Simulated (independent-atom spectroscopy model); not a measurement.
# SrGaSnH: what X-rays and electrons would show

Ahead of a measurement on SrGaSnH, estimate its electron mean free paths, its thin-foil X-ray spectrum, its X-ray refractive index and its photoelectron survey.

Method: independent atoms, textbook formulas over atomic cross sections; no chemical shifts or fine structure; level and line energies, yields and scattering factors come from tables; computed with independent-atom spectroscopy model, version 2.

## 1. The sample

- formula: SrGaSnH
- density: 5.092 g/cm³ (from a deposited cell)
- molar mass: 277.06 g/mol
- atoms per volume: 44.3 per nm³

| element | atoms (%) | mass (%) |
| --- | --- | --- |
| Sr | 25.0 | 31.6 |
| Ga | 25.0 | 25.2 |
| Sn | 25.0 | 42.8 |
| H | 25.0 | 0.4 |

## 2. Inelastic and elastic paths

Model: electron mean free paths: inelastic by TPP-2M with the stated gap parameter, elastic and transport from Dirac partial-wave cross sections of free atoms, attenuation length as the inelastic path times 1 - 0.738 albedo.

Input values:

```json
{
  "elements": ["Sr", "Ga", "Sn", "H"],
  "counts": [1, 1, 1, 1],
  "density": 5.092,
  "electron_energy": [100.0, 200.0, 300.0, 500.0, 823.0, 936.0, 1000.0, 2000.0],
  "valence_electrons": 10,
  "tpp_gap_parameter": 0.0
}
```

Units: density in g/cm³, electron_energy in eV, tpp_gap_parameter in eV.

The script writes no log. Its result record:

```text
status: converged
inelastic [nm]: [0.59596, 0.84463, 1.0871, 1.5433, 2.2258, 2.4539, 2.5811, 4.4478]
elastic [nm]: [0.4092, 0.54749, 0.65913, 0.85438, 1.1152, 1.1956, 1.2392, 1.8292]
transport [nm]: [1.3195, 1.7312, 2.1468, 3.227, 5.4261, 6.2731, 6.7585, 16.288]
albedo: [0.31113, 0.32791, 0.33617, 0.32352, 0.29089, 0.28119, 0.27636, 0.2145]
attenuation_length [nm]: [0.45912, 0.64023, 0.81742, 1.1748, 1.748, 1.9447, 2.0547, 3.7437]
plasmon_energy [eV]: 12.347
```

| energy (eV) | inelastic (nm) | elastic (nm) | transport (nm) | 3 × attenuation length (nm) |
| --- | --- | --- | --- | --- |
| 100.0 | 0.596 | 0.409 | 1.32 | 1.38 |
| 200.0 | 0.845 | 0.547 | 1.73 | 1.92 |
| 300.0 | 1.09 | 0.659 | 2.15 | 2.45 |
| 500.0 | 1.54 | 0.854 | 3.23 | 3.52 |
| 823.0 | 2.23 | 1.12 | 5.43 | 5.24 |
| 936.0 | 2.45 | 1.20 | 6.27 | 5.83 |
| 1000 | 2.58 | 1.24 | 6.76 | 6.16 |
| 2000 | 4.45 | 1.83 | 16.3 | 11.2 |

## 3. EDX spectrum in the electron microscope

Model: thin-foil X-ray emission: photons = atoms x relativistic binary-encounter-Bethe cross section (averaged denominator) with Coster-Kronig feeding x tabulated yield and branching; no absorption or detector response; main K, L (from Ca) and M (from Gd) lines over 0.5 percent, close pairs merged.

Input values:

```json
{
  "elements": ["Sr", "Ga", "Sn", "H"],
  "counts": [1, 1, 1, 1],
  "density": 5.092,
  "beam_energy": 200.0,
  "range_end": 40
}
```

Units: density in g/cm³, beam_energy in keV, range_end in keV.

The script writes no log. Its result record:

```text
status: converged
line_element: ["Ga", "Ga", "Ga", "Ga", "Ga", "Sr", "Sr", "Sr", "Sr", "Sr", "Sr", "Sr", "Sn", "Sn", "Sn", "Sn", "Sn", "Sn", "Sn", "Sn", "Sn", "Ga", "Ga", "Sr", "Sr", "Sr", "Sn", "Sn", "Sn", "Sn"]
line_name: ["Ll", "Ln", "La1+2", "Lb1", "Lb3+4", "Ll", "Ln", "La1+2", "Lb1", "Lb6", "Lb3+4", "Lg2+3", "Ll", "Ln", "La1+2", "Lb1", "Lb3+4", "Lb6", "Lb2+15", "Lg1", "Lg2+3", "Ka1+2", "Kb1+3", "Ka1+2", "Kb1+3", "Kb2", "Ka2", "Ka1", "Kb1+3", "Kb2"]
line_energy [keV]: [0.9573, 0.9842, 1.098, 1.1249, 1.1934, 1.5821, 1.6493, 1.8063, 1.8718, 1.9019, 1.9433, 2.1964, 3.045, 3.2723, 3.4431, 3.6628, 3.7343, 3.7923, 3.9049, 4.1322, 4.3761, 9.2426, 10.263, 14.142, 15.832, 16.085, 25.044, 25.271, 28.471, 29.112]
line_intensity [% of strongest]: [4.7776, 1.9709, 91.61, 41.725, 5.1549, 3.9987, 1.4804, 100.0, 42.947, 0.58669, 5.9465, 0.75403, 3.4988, 1.1396, 93.44, 39.539, 16.506, 0.7081, 11.064, 4.7757, 3.2575, 84.418, 11.862, 58.477, 9.2504, 1.1874, 9.4908, 17.75, 4.9917, 0.93679]
```

Spectrum (EDX), without widths or background.

```
   Ga Lℓ 0.9573      4.78 ##
   Ga Lη 0.9842      1.97 #
 Ga Lα1+2 1.098      91.6 #############################
   Ga Lβ1 1.125      41.7 #############
 Ga Lβ3+4 1.193      5.15 ##
    Sr Lℓ 1.582      4.00 #
    Sr Lη 1.649      1.48 
 Sr Lα1+2 1.806       100 ################################
   Sr Lβ1 1.872      42.9 ##############
   Sr Lβ6 1.902     0.587 
 Sr Lβ3+4 1.943      5.95 ##
 Sr Lγ2+3 2.196     0.754 
    Sn Lℓ 3.045      3.50 #
    Sn Lη 3.272      1.14 
 Sn Lα1+2 3.443      93.4 ##############################
   Sn Lβ1 3.663      39.5 #############
 Sn Lβ3+4 3.734      16.5 #####
   Sn Lβ6 3.792     0.708 
Sn Lβ2+15 3.905      11.1 ####
   Sn Lγ1 4.132      4.78 ##
 Sn Lγ2+3 4.376      3.26 #
 Ga Kα1+2 9.243      84.4 ###########################
 Ga Kβ1+3 10.26      11.9 ####
 Sr Kα1+2 14.14      58.5 ###################
 Sr Kβ1+3 15.83      9.25 ###
   Sr Kβ2 16.08      1.19 
   Sn Kα2 25.04      9.49 ###
   Sn Kα1 25.27      17.7 ######
 Sn Kβ1+3 28.47      4.99 ##
   Sn Kβ2 29.11     0.937
```
(% of the strongest)

## 4. δ and β against photon energy

Model: refractive index n = 1 - delta + i beta from Henke atomic scattering factors, independent atoms (rough under about 100 eV); 1/e length of the intensity, critical angle sqrt(2 delta) where beta is under 0.3 delta.

Input values:

```json
{
  "elements": ["Sr", "Ga", "Sn", "H"],
  "counts": [1, 1, 1, 1],
  "density": 5.092,
  "photon_energy": [377.0, 676.8, 929.7, 2810.0, 4840.0, 6403.8, 6930.3, 9251.7, 21900.0]
}
```

Units: density in g/cm³, photon_energy in eV.

The script writes no log. Its result record:

```text
status: converged
delta: [0.003193, 0.0012564, 0.00077525, 0.00010837, 3.7587e-05, 2.2057e-05, 1.8854e-05, 1.0489e-05, 1.895e-06]
beta: [0.0018769, 0.00069858, 0.00032432, 2.0666e-05, 6.0713e-06, 2.2287e-06, 1.67e-06, 5.7251e-07, 6.9243e-08]
attenuation_length [um]: [0.13944, 0.20868, 0.32722, 1.699, 3.3576, 6.913, 8.5249, 18.627, 65.064]
critical_angle [deg]: ["-", "-", "-", 0.84351, 0.49677, 0.38055, 0.35183, 0.26242, 0.11154]
electron_density [1/A^3]: 1.3282
```

As a table, with the wavelength and the ratio β/δ:

| energy (eV) | λ (nm) | δ | β | β/δ | 1/e length (μm) |
| --- | --- | --- | --- | --- | --- |
| 377.00 | 3.289 | 0.00319 | 0.00188 | 0.59 | 0.139 |
| 676.80 | 1.832 | 0.00126 | 6.99e-04 | 0.56 | 0.209 |
| 929.70 | 1.334 | 7.75e-04 | 3.24e-04 | 0.42 | 0.327 |
| 2810.0 | 0.4412 | 1.08e-04 | 2.07e-05 | 0.19 | 1.70 |
| 4840.0 | 0.2562 | 3.76e-05 | 6.07e-06 | 0.16 | 3.36 |
| 6403.8 | 0.1936 | 2.21e-05 | 2.23e-06 | 0.10 | 6.91 |
| 6930.3 | 0.1789 | 1.89e-05 | 1.67e-06 | 0.089 | 8.52 |
| 9251.7 | 0.1340 | 1.05e-05 | 5.73e-07 | 0.055 | 18.6 |
| 21900 | 0.05661 | 1.90e-06 | 6.92e-08 | 0.037 | 65.1 |

## 5. Photoelectron survey

Model: photoelectron survey: area = atoms x Dirac-Hartree-Slater cross section x dipole angular factor (unpolarised) x TPP-2M path with the stated gap; tabulated elemental binding energies, no chemical shifts, flat transmission; full shells over 14 eV, above 150 eV kinetic energy and 1 percent.

Input values:

```json
{
  "elements": ["Sr", "Ga", "Sn", "H"],
  "counts": [1, 1, 1, 1],
  "density": 5.092,
  "photon_energy": 1486.7,
  "source_analyser_angle": 60,
  "valence_electrons": 10,
  "tpp_gap_parameter": 0.0
}
```

Units: density in g/cm³, photon_energy in eV, source_analyser_angle in degrees, tpp_gap_parameter in eV.

The script writes no log. Its result record:

```text
status: converged
peak_element: ["Ga", "Sr", "Sr", "Sn", "Sn", "Sr", "Sn", "Ga", "Ga", "Sr", "Sr", "Sn", "Ga", "Sr", "Sr", "Sr", "Sn", "Sn", "Sn", "Sn", "Sn", "Ga", "Ga", "Ga"]
peak_orbital: ["3d", "4p3/2", "4p1/2", "4d5/2", "4d3/2", "4s", "4p", "3p3/2", "3p1/2", "3d5/2", "3d3/2", "4s", "3s", "3p3/2", "3p1/2", "3s", "3d5/2", "3d3/2", "3p3/2", "3p1/2", "3s", "2p3/2", "2p1/2", "2s"]
peak_binding [eV]: [18.7, 20.1, 21.6, 23.9, 24.9, 38.9, 83.6, 100.0, 103.5, 134.2, 136.0, 137.1, 159.51, 270.0, 280.3, 358.7, 484.9, 493.2, 714.6, 756.5, 884.7, 1116.4, 1143.2, 1299.0]
peak_area [% of strongest]: [9.846, 4.8173, 2.503, 14.642, 10.214, 2.7887, 24.354, 19.065, 9.8885, 25.637, 17.652, 7.1958, 10.19, 35.93, 18.375, 14.95, 100.0, 68.719, 54.632, 25.574, 16.514, 71.579, 35.057, 13.994]
```

With kinetic energies (work function left out):

| peak | binding (eV) | kinetic (eV) | area (%) |
| --- | --- | --- | --- |
| Ga 3d | 18.7 | 1468.0 | 9.85 |
| Sr 4p3/2 | 20.1 | 1466.6 | 4.82 |
| Sr 4p1/2 | 21.6 | 1465.1 | 2.50 |
| Sn 4d5/2 | 23.9 | 1462.8 | 14.6 |
| Sn 4d3/2 | 24.9 | 1461.8 | 10.2 |
| Sr 4s | 38.9 | 1447.8 | 2.79 |
| Sn 4p | 83.6 | 1403.1 | 24.4 |
| Ga 3p3/2 | 100.0 | 1386.7 | 19.1 |
| Ga 3p1/2 | 103.5 | 1383.2 | 9.89 |
| Sr 3d5/2 | 134.2 | 1352.5 | 25.6 |
| Sr 3d3/2 | 136.0 | 1350.7 | 17.7 |
| Sn 4s | 137.1 | 1349.6 | 7.20 |
| Ga 3s | 159.5 | 1327.2 | 10.2 |
| Sr 3p3/2 | 270.0 | 1216.7 | 35.9 |
| Sr 3p1/2 | 280.3 | 1206.4 | 18.4 |
| Sr 3s | 358.7 | 1128.0 | 14.9 |
| Sn 3d5/2 | 484.9 | 1001.8 | 100 |
| Sn 3d3/2 | 493.2 | 993.5 | 68.7 |
| Sn 3p3/2 | 714.6 | 772.1 | 54.6 |
| Sn 3p1/2 | 756.5 | 730.2 | 25.6 |
| Sn 3s | 884.7 | 602.0 | 16.5 |
| Ga 2p3/2 | 1116.4 | 370.3 | 71.6 |
| Ga 2p1/2 | 1143.2 | 343.5 | 35.1 |
| Ga 2s | 1299.0 | 187.7 | 14.0 |

Spectrum (XPS), without widths or background.

```
   Ga 3d 18.70      9.85 ###
Sr 4p3/2 20.10      4.82 ##
Sr 4p1/2 21.60      2.50 #
Sn 4d5/2 23.90      14.6 #####
Sn 4d3/2 24.90      10.2 ###
   Sr 4s 38.90      2.79 #
   Sn 4p 83.60      24.4 ########
Ga 3p3/2 100.0      19.1 ######
Ga 3p1/2 103.5      9.89 ###
Sr 3d5/2 134.2      25.6 ########
Sr 3d3/2 136.0      17.7 ######
   Sn 4s 137.1      7.20 ##
   Ga 3s 159.5      10.2 ###
Sr 3p3/2 270.0      35.9 ###########
Sr 3p1/2 280.3      18.4 ######
   Sr 3s 358.7      14.9 #####
Sn 3d5/2 484.9       100 ################################
Sn 3d3/2 493.2      68.7 ######################
Sn 3p3/2 714.6      54.6 #################
Sn 3p1/2 756.5      25.6 ########
   Sn 3s 884.7      16.5 #####
 Ga 2p3/2 1116      71.6 #######################
 Ga 2p1/2 1143      35.1 ###########
    Ga 2s 1299      14.0 ####
```
(% of the strongest)

## 6. Summary of results

| quantity | value |
| --- | --- |
| inelastic path at 1000 eV | 2.58 nm |
| attenuation length there | 2.05 nm |
| free-electron plasmon energy | 12.3 eV |
| strongest thin-foil line | Sr Lα1+2, 1.806 keV |
| δ, β at 21900 eV | 1.90e-06, 6.92e-08 |
| 1/e length at 21900 eV | 65.1 μm |
| critical angle there | 0.112° |
| strongest photoelectron peak | Sn 3d5/2, 484.9 eV |

**Reading.** Three attenuation lengths at 1000 eV make 6.2 nm, the depth that gives 95 % of the signal at normal exit. Above that the inelastic path grows about as energy to the power 0.79. With the gap parameter at zero the paths are too short if the compound is an insulator. In the thin-foil spectrum the strongest is Sr Lα1+2 at 1.806 keV; Ga gives 36 % of the summed signal with 25 % of the atoms. Sn Lα1+2 follows closely at 93 %. H shows nothing within the model's range and threshold. From 377.0 to 21900 eV the 1/e length grows by a factor of 470. In the survey the strongest is Sn 3d5/2 at 484.9 eV; Sn gives 52 % of the summed signal with 25 % of the atoms. Sr 3d3/2 and Sn 4s lie only 1.1 eV apart and may overlap, as may others. These are estimates from free-atom data; close to edges a real sample differs.
